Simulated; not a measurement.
# AlRu: a line through a two-coordinate scan, part 2 of 2

How does the energy of AlRu (Pm-3m, No. 221; 4 atoms in the cell) vary with amplitude of mode 12 (329 cm⁻¹), at amplitude of mode 4 (156 cm⁻¹) = −0.032 Å?

DFT PBE, scalar-relativistic, plane waves, PAW. The steps go on from the part before.

## (6) The run at (−0.032 Å, −0.045 Å)

Input file input.yaml:

```yaml
crystal:
  lattice:
    - [3.0038895946, 0.0, 0.0]
    - [0.0, 3.0038895946, 0.0]
    - [0.0, 0.0, 6.0077791893]
  atoms:
    - { symbol: Al, position: [0.0, 0.0, -0.0074902886] }
    - { symbol: Al, position: [0.0, 0.0, 0.5074902886] }
    - { symbol: Ru, position: [0.4892139844, 0.5, 0.25] }
    - { symbol: Ru, position: [0.5107860156, 0.5, 0.75] }
basis:
  ecutwfc: 420
kpoints:
  mp_grid: { grid: [14, 14, 8] }
hamiltonian:
  xc: pbe
  pseudopotentials: { kind: paw, paw: { folder: soft_1 } }
scf:
  occupations: { method: gaussian, width: 0.15 }
output:
  forces: true
  stress: true
  eigenvalues: true
  write_density: true
  write_potential: true
  elf: true
  volumetric_format: npy
```

On the command line:

```
$ dft run input.yaml --threads 2 --pin off --max-ram 4096MiB --backend cpu --events-out ev --progress --plain --runs-dir out
```

The log of the run, shortened:

```text
Warning: RAYON_NUM_THREADS=2 ignored (pool sized by the plan → 2); use --threads N
[...]
Pseudopotentials: kind: paw
Pseudopotential: Al, paw, valence charge 3, recommended cutoff 420 eV (normal), <dir>
Pseudopotential: Ru, paw, valence charge 16, recommended cutoff 420 eV (normal), <dir>
Functional definition: PBE
[...]
Crystal: 4 atoms, lattice volume = 54.210 Å³
Basis set: ecut = 420 eV, 1013 PW (Γ), exchange–correlation on 48×48×90 points (8 copies of the dense FFT grid, shifted against one another)
Bands: 23, of which v1, the nominal top of the filled ones, is band 19 counted from 1 (18 counted from 0)
Symmetry: 4 space group operations
Space group: Pmm2 (ITA 25), of the structure as read, at distance tolerance 3.8e-5 Å
k-points: 320 of 1568 (time reversal used)
[...]
SCF iter   1: F=—  HF=-12836.808861 eV  |F-HF|=—  |Δ(HF+E_count)|=         —  Δρ=1.10e-1  dr2=8.28e0  ethr=3.10e-3  ⟨swp⟩=5.4  Hψ=30527  notcnv=0
[...]
the search or the solves at the SCF's close seem to have found levels that the self-consistency loop had missed (the run counts 2). By its estimate they hold under 1e-12 electrons; where the run keeps them, the occupations were computed again with them
[...]
SCF converged after 8 iterations
Free energy (F): -12835.009013 eV
[...]
E sigma→0 (E₀):  -12834.988242 eV
Entropy (-TS):   -0.041541 eV (-10.385 meV/atom)
Fermi energy:    15.776968 eV
[...]
--- Forces (eV/Å), atoms counted from 1 ---
  atom   1  Al     0.03313474     0.00000000     0.48422668
  atom   2  Al     0.03313474     0.00000000    -0.48422668
  atom   3  Ru     0.25988175     0.00000000     0.00000000
  atom   4  Ru    -0.32615147     0.00000000     0.00000000
[...]
--- Stress (GPa, compression-positive) ---
        0.312734       0.000000       0.000000
        0.000000       0.355873       0.000000
        0.000000       0.000000       0.287085
  P = ⅓ Tr σ = 0.3186 GPa (3.186 kbar)
--- Band table (eV; the first three rows and the last of 320) ---
[... band rows left out ...]
[...]
```

Wall time 8.3 s (2 threads of AMD EPYC 9R45 (Zen 5), shared host); peak memory 0.64 GiB.

Density in a lattice plane of the grid's cell (edges 3.00 and 6.01 Å, at 0.000 of the third edge), which holds Al.

Ten even steps from ' ' (0.05 e/Å³) to '@' (0.29 e/Å³):
```
  ..--**####**####**--..
----**##%%####%%%%%%**==
**####%%%%%%%%%%@@@@%%##
######%%%%@@@@@@@@%%%%##
######%%%%@@@@@@@@%%%%##
######%%%%@@@@@@@@%%%%##
**##%%%%%%%%%%%%@@@@%%##
--==**##%%####%%%%%%**==
  ..--**####**####**--..
    ::++##******##++::  
  ..--**##******##**--..
==++**%%%%##########**==
**####%%%%%%%%########**
****####%%@@@@%%%%##****
++****##%%@@@@@@%%##****
****####%%@@@@%%%%##****
**####%%%%%%%%########**
==++**%%%%##########**==
  ..==**##******##**--..
    ::++##******##++::  
```
Columns run along the first of these edges and rows up along the second, over one cell in 12 and 20 even steps from the bottom left corner. Atoms in the plane (fractional): Al at (0.00, 0.99), Al at (0.00, 0.51).

ELF in the same plane.

Ten even steps from ' ' (0.00) to '@' (0.71):
```
::  ..==****++****==..  
....==******++******==..
==++******++++++**##**++
********++++++++++******
******++++++++++++++****
********++++++++++******
==++******++++++**##**++
....==******++******==..
    ..==****++****==..  
##..  --++**++**++--  ..
    ..++****++****==..  
..--++****++++++****==::
++********++++++******++
++****++++++==++++++++++
++++++++++======++++++++
++****++++++==++++++++**
++********++++++******++
..::++##**++++++****==::
    ..++****++****==..  
@@..  --++**++**++--  ..
```
Columns run along the first of these edges and rows up along the second, over one cell in 12 and 20 even steps from the bottom left corner. Atoms in the plane (fractional): Al at (0.00, 0.99), Al at (0.00, 0.51).

Both are smooth fields of the valence electrons: close to the nuclei they are not physical.

Outside the cores ELF peaks at 0.52 beside Al, off the lines to its neighbours, 1.0 Å from Al; 0.52 on the Al–Ru line, 1.0 Å from Al; 0.50 in the shell around Al, 1.0 Å from Al.

On the map this point reads 31 meV.

## (7) Point (−0.032 Å, −0.030 Å)

input.yaml: that of step 6 with these lines changed.

```diff
@@ -6,4 +6,4 @@
   atoms:
-    - { symbol: Al, position: [0.0, 0.0, -0.0074902886] }
-    - { symbol: Al, position: [0.0, 0.0, 0.5074902886] }
+    - { symbol: Al, position: [0.0, 0.0, -0.0049935257] }
+    - { symbol: Al, position: [0.0, 0.0, 0.5049935257] }
     - { symbol: Ru, position: [0.4892139844, 0.5, 0.25] }
```

On the command line:

```
$ dft run input.yaml --threads 2 --pin off --max-ram 4096MiB --backend cpu --events-out ev --progress --plain --runs-dir out
```

The log of the run, shortened:

```text
Warning: RAYON_NUM_THREADS=2 ignored (pool sized by the plan → 2); use --threads N
[...]
[... 4 set-up lines as earlier in the session ...]
[...]
Crystal: 4 atoms, lattice volume = 54.210 Å³
Basis set: ecut = 420 eV, 1013 PW (Γ), exchange–correlation on 48×48×90 points (8 copies of the dense FFT grid, shifted against one another)
Bands: 23, of which v1, the nominal top of the filled ones, is band 19 counted from 1 (18 counted from 0)
[... 2 set-up lines as earlier in the session ...]
k-points: 320 of 1568 (time reversal used)
[...]
SCF iter   1: F=—  HF=-12836.804894 eV  |F-HF|=—  |Δ(HF+E_count)|=         —  Δρ=1.10e-1  dr2=8.03e0  ethr=3.10e-3  ⟨swp⟩=5.4  Hψ=30386  notcnv=0
[...]
the search or the solves at the SCF's close seem to have found levels that the self-consistency loop had missed (the run counts 2). By its estimate they hold under 1e-12 electrons; where the run keeps them, the occupations were computed again with them
[...]
SCF converged after 8 iterations
Free energy (F): -12835.021104 eV
[...]
E sigma→0 (E₀):  -12835.000419 eV
Entropy (-TS):   -0.041371 eV (-10.343 meV/atom)
Fermi energy:    15.775416 eV
[...]
--- Forces (eV/Å), atoms counted from 1 ---
  atom   1  Al     0.02208362     0.00000000     0.32208288
  atom   2  Al     0.02208362     0.00000000    -0.32208288
  atom   3  Ru     0.27031258     0.00000000     0.00000000
  atom   4  Ru    -0.31447982     0.00000000     0.00000000
[...]
--- Stress (GPa, compression-positive) ---
        0.228392       0.000000       0.000000
        0.000000       0.271188       0.000000
        0.000000       0.000000       0.123985
  P = ⅓ Tr σ = 0.2079 GPa (2.079 kbar)
--- Band table (eV; the first three rows and the last of 320) ---
[... band rows left out ...]
[...]
```

Run time: 8.1 s. Hardware: 2 threads of AMD EPYC 9R45 (Zen 5), shared host; peak memory 0.64 GiB.

On the map this point reads 19 meV.

## (8) Point (−0.032 Å, −0.015 Å)

input.yaml: that of step 7 with these lines changed.

```diff
@@ -6,4 +6,4 @@
   atoms:
-    - { symbol: Al, position: [0.0, 0.0, -0.0049935257] }
-    - { symbol: Al, position: [0.0, 0.0, 0.5049935257] }
+    - { symbol: Al, position: [0.0, 0.0, -0.0024967629] }
+    - { symbol: Al, position: [0.0, 0.0, 0.5024967629] }
     - { symbol: Ru, position: [0.4892139844, 0.5, 0.25] }
@@ -23,5 +23 @@
   eigenvalues: true
-  write_density: true
-  write_potential: true
-  elf: true
-  volumetric_format: npy
```

On the command line:

```
$ dft run input.yaml --threads 2 --pin off --max-ram 4096MiB --backend cpu --events-out ev --progress --plain --runs-dir out
```

The log of the run, shortened:

```text
[...]
SCF converged after 8 iterations
Free energy (F): -12835.028348 eV
[...]
E sigma→0 (E₀):  -12835.007748 eV
Entropy (-TS):   -0.041199 eV (-10.300 meV/atom)
Fermi energy:    15.774475 eV
[...]
--- Forces (eV/Å), atoms counted from 1 ---
  atom   1  Al     0.01103847     0.00000000     0.16086553
  atom   2  Al     0.01103847     0.00000000    -0.16086553
  atom   3  Ru     0.28098976     0.00000000     0.00000000
  atom   4  Ru    -0.30306729     0.00000000     0.00000000
[...]
--- Stress (GPa, compression-positive) ---
        0.177603       0.000000       0.000000
        0.000000       0.220146       0.000000
        0.000000       0.000000       0.025586
  P = ⅓ Tr σ = 0.1411 GPa (1.411 kbar)
--- Band table (eV; the first three rows and the last of 320) ---
  k-point 0: bands = ["-56.0223", "-56.0076", "-26.1734", "-25.9745", "-25.9704", "-25.9695", "-25.9528", "-25.9520", "6.1800", "10.0032", "10.3065", "12.2673", "12.2722", "13.0571", "14.1913", "14.1988", "15.9338", "15.9401", "15.9437", "16.1953", "18.0067", "21.7909", "21.7924"]
[...]
```

Wall time 7.5 s (2 threads of AMD EPYC 9R45 (Zen 5), shared host); peak memory 0.66 GiB.

That is 12 meV from the zero.

## (9) Point (−0.032 Å, 0.000 Å)

input.yaml: that of step 8 with these lines changed.

```diff
@@ -6,4 +6,4 @@
   atoms:
-    - { symbol: Al, position: [0.0, 0.0, -0.0024967629] }
-    - { symbol: Al, position: [0.0, 0.0, 0.5024967629] }
+    - { symbol: Al, position: [0.0, 0.0, 0.0] }
+    - { symbol: Al, position: [0.0, 0.0, 0.5] }
     - { symbol: Ru, position: [0.4892139844, 0.5, 0.25] }
```

On the command line:

```
$ dft run input.yaml --threads 2 --pin off --max-ram 4096MiB --backend cpu --events-out ev --progress --plain --runs-dir out
```

The log of the run, shortened:

```text
Warning: RAYON_NUM_THREADS=2 ignored (pool sized by the plan → 2); use --threads N
[...]
[... 4 set-up lines as earlier in the session ...]
[...]
Crystal: 4 atoms, lattice volume = 54.210 Å³
Basis set: ecut = 420 eV, 1013 PW (Γ), exchange–correlation on 48×48×90 points (8 copies of the dense FFT grid, shifted against one another)
Bands: 23, of which v1, the nominal top of the filled ones, is band 19 counted from 1 (18 counted from 0)
Symmetry: 8 space group operations
Space group: Pmma (ITA 51), of the structure as read, at distance tolerance 3.8e-5 Å
k-points: 320 of 1568
[...]
SCF iter   1: F=—  HF=-12836.801197 eV  |F-HF|=—  |Δ(HF+E_count)|=         —  Δρ=1.10e-1  dr2=7.81e0  ethr=3.10e-3  ⟨swp⟩=5.4  Hψ=30297  notcnv=0
[...]
the search or the solves at the SCF's close seem to have found levels that the self-consistency loop had missed (the run counts 2). By its estimate they hold under 1e-12 electrons; where the run keeps them, the occupations were computed again with them
[...]
SCF converged after 8 iterations
Free energy (F): -12835.030761 eV
[...]
E sigma→0 (E₀):  -12835.010197 eV
Entropy (-TS):   -0.041127 eV (-10.282 meV/atom)
Fermi energy:    15.774182 eV
[...]
--- Forces (eV/Å), atoms counted from 1 ---
  atom   1  Al     0.00000000     0.00000000     0.00000000
  atom   2  Al     0.00000000     0.00000000     0.00000000
  atom   3  Ru     0.29190857     0.00000000     0.00000000
  atom   4  Ru    -0.29190857     0.00000000     0.00000000
[...]
--- Stress (GPa, compression-positive) ---
        0.160702       0.000000       0.000000
        0.000000       0.203150       0.000000
        0.000000       0.000000      -0.007314
  P = ⅓ Tr σ = 0.1188 GPa (1.188 kbar)
--- Band table (eV; the first three rows and the last of 320) ---
[... band rows left out ...]
[...]
```

It took 4 s on 2 threads of AMD EPYC 9R45 (Zen 5), shared host; peak memory 0.58 GiB.

That is 9 meV from the zero.

## (10) The line in numbers

The summary covers parts 1 to 2.

```
amplitude of mode 12 (329 cm⁻¹), largest displacement (Å)  step  energy (meV)  slope (meV per Å)  pressure (GPa)  largest force on an atom (eV/Å)
                                                   −0.075     3            70              −1631            0.67                             0.82
                                                   −0.060     4            48              −1297            0.47                             0.65
                                                   −0.045     6            31               −968            0.32                             0.48
                                                   −0.030     7            19               −644            0.21                             0.32
                                                   −0.015     8            12               −322            0.14                             0.30
                                                    0.000     9             9                  0            0.12                             0.29
                                                    0.015     –            12                322            0.14                             0.30
                                                    0.030     –            19                644            0.21                             0.32
                                                    0.045     –            31                968            0.32                             0.48
                                                    0.060     –            48               1297            0.47                             0.65
                                                    0.075     –            70               1631            0.67                             0.82
```

Energies count from the relaxed high-symmetry cell. Rows without a step come from runs not printed here or follow by symmetry. Slopes come from the forces (and the stress, where the cell changes), not from differences of energies.

| run | outcome |
| --- | --- |
| step 5, run with hubbard.sites [{species: Ru, l: d, u_eff: 8.0}], hubbard.double_counting fll, dr2_threshold 1.0e-09 (against step 4) | +3.31 eV/atom; the pressure goes from 0.5 to -0.2 GPa; the largest force goes from 0.65 to 0.24 eV/Å |

**Reading.** The lowest point computed on the line is at 0.000 Å, 9 meV from the zero. A fit to energies and slopes at the lowest point and its two neighbours puts the minimum at 0.0000 Å, with a curvature of about 21000 meV per Å². The highest point computed, at −0.075 Å, lies 61 meV above the lowest. This is one cut through a surface in two coordinates; the map's lowest point lies off it. With the other coordinates free, the energies away from the reference would be the same or lower.
